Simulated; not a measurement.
# MnF2 (P4_2/mnm): equation of state with a fit, by script

Where is the equilibrium volume of MnF2 (P4_2/mnm), and how stiff is it? The task is an equation of state with a fit, for MnF2 (P4_2/mnm).

Computed with an electronic-structure code through its Python package. Level of theory: DFT PBE, plane waves, PAW.

## (1) The structure

Symmetry: P4_2/mnm, No. 136, tetragonal system. The conventional cell has a = 4.874 Å, b = 4.874 Å, c = 3.311 Å, α = 90.00°, β = 90.00°, γ = 90.00°. Mn (site symmetry mmm) is surrounded by 6 F at 2.10 to 2.13 Å. Around F (site symmetry m2m) lie 3 Mn at 2.10 to 2.13 Å.

No structure file is read: the coordinates are typed or built in the script.

## (2) Script

Input file eos.py:

```python
"""Equation of state of MnF2."""

import logging
import sys
import warnings

import dft as az
import numpy as np
from scipy.optimize import curve_fit

logging.basicConfig(stream=sys.stdout, format="%(levelname)s:%(name)s:%(message)s")
logger = logging.getLogger("run")
logger.setLevel(logging.INFO)

OCCUPATIONS = "Fermi-Dirac"
SMEARING_WIDTH = 0.1
FUNCTIONAL = "pbe"
CUTOFF = 550
KGRID = (6, 6, 8)

VECTORS = np.array([
    [4.8738, 0.0, 0.0],
    [0.0, 4.8738, 0.0],
    [0.0, 0.0, 3.3107],
])
SITES = [
    ("Mn", [0.0, 0.0, 0.0], 4),
    ("Mn", [0.5, 0.5, 0.5], -4),
    ("F", [0.3053, 0.3053, 0.0], 0.0),
    ("F", [0.1947, 0.8053, 0.5], 0.0),
    ("F", [0.6947, 0.6947, 0.0], 0.0),
    ("F", [0.8053, 0.1947, 0.5], 0.0),
]


def crystal_on(cell):
    crystal = az.Crystal(lattice=az.Lattice.of(cell))
    for symbol, position, moment in SITES:
        crystal = crystal.atom(symbol, position, moment=moment or None)
    return crystal

def vinet(v, e0, v0, b0, b1):
    eta = (v / v0) ** (1 / 3)
    return e0 + 2 * b0 * v0 / (b1 - 1) ** 2 * (2 - (5 + 3 * b1 * (eta - 1) - 3 * eta) * np.exp(-1.5 * (b1 - 1) * (eta - 1)))


def main() -> None:
    warnings.simplefilter("ignore", az.DeckWarning)

    # uniform scaling of the cell
    volumes, energies, pressures = [], [], []
    for scale in np.linspace(0.95, 1.07, 5):
        cell = VECTORS * scale ** (1 / 3)
        base = (
            crystal_on(cell).calculation()
            .occupations(OCCUPATIONS, width=SMEARING_WIDTH)
            .functional(FUNCTIONAL)
            .spin("collinear")
            .basis(CUTOFF)
            .kpoints(*KGRID)
            .stress()
        )
        rep = base.run(threads=1).report
        volumes.append(abs(np.linalg.det(cell)) / len(SITES))
        energies.append(rep["free_energy_ev"] / len(SITES))
        pressures.append(np.trace(rep["stress_gpa"]) / 3)
        logger.info(f"V = {volumes[-1]:8.4f} A^3/atom  F = {energies[-1]:.5f} eV/atom  P = {pressures[-1]:8.3f} GPa")

    guess = (min(energies), volumes[int(np.argmin(energies))], 0.5, 4.5)
    (e0, v0, b0, b1), _ = curve_fit(vinet, np.array(volumes), np.array(energies), p0=guess, maxfev=20000)
    logger.info(f"Vinet fit: V0 = {v0:.4f} A^3/atom, B0 = {160.21766 * b0:.1f} GPa, B1 = {b1:.2f}")
    print("largest residual", round(1000 * float(np.abs(vinet(np.array(volumes), e0, v0, b0, b1) - energies).max()), 3), "meV/atom")


if __name__ == "__main__":
    main()
```

## (3) What the engine is handed

The engine receives this input (first run):

```yaml
crystal:
  lattice:
    - [4.791177258809358, 0.0, 0.0]
    - [0.0, 4.791177258809358, 0.0]
    - [0.0, 0.0, 3.254575598247803]
  atoms:
    - { symbol: Mn, position: [0.0, 0.0, 0.0], spin: 4.0 }
    - { symbol: Mn, position: [0.5, 0.5, 0.5], spin: -4.0 }
    - { symbol: F, position: [0.3053, 0.3053, 0.0] }
    - { symbol: F, position: [0.1947, 0.8053, 0.5] }
    - { symbol: F, position: [0.6947, 0.6947, 0.0] }
    - { symbol: F, position: [0.8053, 0.1947, 0.5] }
basis:
  ecutwfc: 550.0
kpoints:
  mp_grid:
    grid: [6, 6, 8]
hamiltonian:
  xc: pbe
magnetization:
  spin_polarized: true
scf:
  occupations:
    method: fermi_dirac
    width: 0.1
output:
  stress: true
```

## (4) The run

Started as:

```console
$ python eos.py
```

Log:

```text
INFO:run:V =  12.4517 A^3/atom  F = -1838.99446 eV/atom  P =    8.336 GPa
INFO:run:V =  12.8449 A^3/atom  F = -1839.01041 eV/atom  P =    4.757 GPa
INFO:run:V =  13.2381 A^3/atom  F = -1839.01824 eV/atom  P =    1.703 GPa
INFO:run:V =  13.6313 A^3/atom  F = -1839.01914 eV/atom  P =   -0.903 GPa
INFO:run:V =  14.0245 A^3/atom  F = -1839.01412 eV/atom  P =   -3.129 GPa
INFO:run:Vinet fit: V0 = 13.4879 A^3/atom, B0 = 87.5 GPa, B1 = 4.44
largest residual 0.001 meV/atom
```

Run time: 1.7 min. Hardware: 1 thread of Intel Xeon 6975P-C (Granite Rapids), shared host; peak memory 0.9 GiB.

## (5) What changed from run to run

The engine's inputs for some of the other runs:

Run 3, against run 1:

```diff
@@ -3,3 +3,3 @@
-    - [4.791177258809358, 0.0, 0.0]
-    - [0.0, 4.791177258809358, 0.0]
-    - [0.0, 0.0, 3.254575598247803]
+    - [4.889992145527434, 0.0, 0.0]
+    - [0.0, 4.889992145527434, 0.0]
+    - [0.0, 0.0, 3.3216990841227947]
```

Run 4, against run 1:

```diff
@@ -3,3 +3,3 @@
-    - [4.791177258809358, 0.0, 0.0]
-    - [0.0, 4.791177258809358, 0.0]
-    - [0.0, 0.0, 3.254575598247803]
+    - [4.9379363023387794, 0.0, 0.0]
+    - [0.0, 4.9379363023387794, 0.0]
+    - [0.0, 0.0, 3.3542668382274607]
```

Run 5, against run 1:

```diff
@@ -3,3 +3,3 @@
-    - [4.791177258809358, 0.0, 0.0]
-    - [0.0, 4.791177258809358, 0.0]
-    - [0.0, 0.0, 3.254575598247803]
+    - [4.984967097681025, 0.0, 0.0]
+    - [0.0, 4.984967097681025, 0.0]
+    - [0.0, 0.0, 3.3862141594428516]
```

## (6) What each run gave

From the records of these 5 runs:

| run | volume (Å³/atom) | energy from run 4 (meV/atom) | pressure (GPa) | SCF cycles | CPU time (s) |
| --- | --- | --- | --- | --- | --- |
| 1 | 12.452 | 24.68 | 8.34 | 11 | 19 |
| 2 | 12.845 | 8.73 | 4.76 | 11 | 20 |
| 3 | 13.238 | 0.90 | 1.70 | 11 | 20 |
| 4 | 13.631 | 0.00 | -0.90 | 11 | 21 |
| 5 | 14.025 | 5.02 | -3.13 | 11 | 21 |

## (7) Summary of results

```
                      quantity           value
                 runs compared               5
               range of energy  24.68 meV/atom
lowest point, volume (Å³/atom)          13.631
      equilibrium volume (fit)   13.49 Å³/atom
            bulk modulus (fit)          87 GPa
```

What this shows: A third-order Birch-Murnaghan fit through the 5 points (the script's own form differs a little) has its minimum at 13.49 Å³ an atom, 2.9 % above the typed cell, with a bulk modulus of 87 GPa and dB/dP = 4.4. From that minimum the energy rises by 25.1 meV an atom on the compressed side and 5.4 meV on the expanded side. What to keep in mind:
- The magnetic order follows from the starting moments and needn't be the lowest.
- Shape and fractional positions are held along the curve, so the bulk modulus is an upper value where they are free to relax.
- Pressure is positive in compression.
- Without a Hubbard U or exact exchange, semilocal functionals often make such 3d compounds metallic or too weakly gapped.
